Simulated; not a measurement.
# Molecular dynamics of K2WO4

Input file:

```yaml
crystal:
  lattice:
    - [6.3189, -3.11355, 0.0]
    - [6.3189, 3.11355, 0.0]
    - [-3.375528, 0.0, 6.933139]
  atoms:
    - { symbol: K, position: [0.86617734, 0.6964668, 0.24979691] }
    - { symbol: K, position: [0.16672662, 0.10279747, 0.69786989] }
    - { symbol: K, position: [0.52727265, 0.52706514, 0.33149873] }
    - { symbol: K, position: [0.45579174, 0.52183967, 0.85656173] }
    - { symbol: W, position: [0.1935632, 0.14437056, 0.18759285] }
    - { symbol: W, position: [0.80706989, 0.87865721, 0.78792883] }
    - { symbol: O, position: [0.35175375, 0.31787516, 0.33650789] }
    - { symbol: O, position: [0.77594297, 0.62318034, 0.65817849] }
    - { symbol: O, position: [-0.0248082, 0.2586205, 0.34167027] }
    - { symbol: O, position: [0.84998458, 0.95045348, 0.60679626] }
    - { symbol: O, position: [0.96332539, 0.21788747, -0.04548439] }
    - { symbol: O, position: [0.54012613, 0.13157996, 0.90307161] }
    - { symbol: O, position: [0.06171931, 0.76819157, 0.98090866] }
    - { symbol: O, position: [0.43565811, 0.83864977, 0.16793487] }
basis:
  ecutwfc: 420.0
kpoints:
  mp_grid: { grid: [2, 2, 1] }
hamiltonian:
  xc: pbe
scf:
  occupations: { method: fermi_dirac, width: 0.05 }
  lower_state_search: "off"
md:
  timestep: 1
  n_steps: 400
  ensemble: nvt_langevin
  temperature: 1950.0
  initial_velocities: maxwell_boltzmann
  seed: 329858
  friction: 0.02
```

Command:

```bash
$ dft run input.yaml --threads 1 --pin off --max-ram 3072MiB --backend cpu --events-out ev --progress --plain --runs-dir out
```

It goes on from the last frame of an earlier run, with new velocities.

Output, in part (step lines):

```
md step     0: t =     0.00 fs  T =  1810.7 K  F+E_penalty+E_count = -31468.50279085 eV  E_kin = 3.276741 eV  (11 SCF iters)
md step     1: t =     1.00 fs  T =  1914.7 K  F+E_penalty+E_count = -31468.35656507 eV  E_kin = 3.464977 eV  (9 SCF iters)
md step     2: t =     2.00 fs  T =  1928.3 K  F+E_penalty+E_count = -31468.21925500 eV  E_kin = 3.489438 eV  (11 SCF iters)
md step     3: t =     3.00 fs  T =  1879.7 K  F+E_penalty+E_count = -31468.10179907 eV  E_kin = 3.401491 eV  (10 SCF iters)
md step     4: t =     4.00 fs  T =  1950.8 K  F+E_penalty+E_count = -31468.01206630 eV  E_kin = 3.530204 eV  (10 SCF iters)
md step     5: t =     5.00 fs  T =  1924.2 K  F+E_penalty+E_count = -31467.94005047 eV  E_kin = 3.482025 eV  (8 SCF iters)
md step     6: t =     6.00 fs  T =  1914.5 K  F+E_penalty+E_count = -31467.90214830 eV  E_kin = 3.464478 eV  (9 SCF iters)
md step     7: t =     7.00 fs  T =  2152.5 K  F+E_penalty+E_count = -31467.90629536 eV  E_kin = 3.895166 eV  (8 SCF iters)
[... lines left out ...]
md step   399: t =   399.00 fs  T =  2272.0 K  F+E_penalty+E_count = -31468.87338361 eV  E_kin = 4.111439 eV  (8 SCF iters)
md step   400: t =   400.00 fs  T =  2093.9 K  F+E_penalty+E_count = -31468.89672777 eV  E_kin = 3.789144 eV  (9 SCF iters)
```

The steps, from the saved trajectory:

```
time (fs)  T (K)  potential energy less start (eV)
      0.0   1811                             0.000
     13.0   2327                             0.435
     26.0   1104                             2.033
     39.0   1876                             1.085
     52.0   1628                             0.734
     65.0   1421                             0.404
     78.0   1227                             0.633
     91.0   1214                             1.150
    104.0   1784                             0.461
    117.0   1872                             0.380
    130.0   2038                             0.623
    143.0   2354                             0.687
    156.0   2602                             1.088
    169.0   3192                            -0.171
    182.0   2447                            -1.003
    195.0   1866                            -0.736
    208.0   1397                            -0.118
    221.0   1408                             0.405
    234.0   2162                            -0.332
    247.0   1844                             0.402
    260.0   1414                             1.639
    273.0   2014                             0.302
    286.0   1757                            -0.346
    299.0   1223                            -0.235
    312.0   1664                            -0.549
    325.0   2026                            -0.721
    338.0   1997                            -0.781
    351.0   2823                            -1.606
    364.0   2028                            -0.363
    377.0   1291                             0.921
    390.0   2167                             0.101
```

All steps were run. A run of 0.4 ps of so small a system gives no equilibrium averages. Limits of this set-up: coarse k mesh.

Mean squared displacements from the first frame to the last, about the centre of mass: K 0.69 Å², W 0.06 Å², O 0.86 Å².

Last frame:

```xyz
14
Lattice="6.3189 -3.1136 0.0000 6.3189 3.1136 0.0000 -3.3755 0.0000 6.9331" Properties=species:S:1:pos:R:3
K 9.780 -0.242 1.626
K -0.286 -0.468 5.223
K 5.632 -0.216 1.806
K 4.299 -0.059 5.549
W 1.302 -0.478 1.672
W 7.969 -0.146 5.786
O 2.897 -0.952 2.355
O 6.691 0.301 4.646
O 0.001 -0.052 2.742
O 9.528 -0.614 4.771
O 7.813 -2.031 0.812
O 1.871 -1.558 6.362
O 1.062 1.578 6.651
O 7.089 1.562 0.390
```

Run time: 21 min on 1 thread of Arm Neoverse V2, with other jobs on the host, peak memory 0.65 GiB.
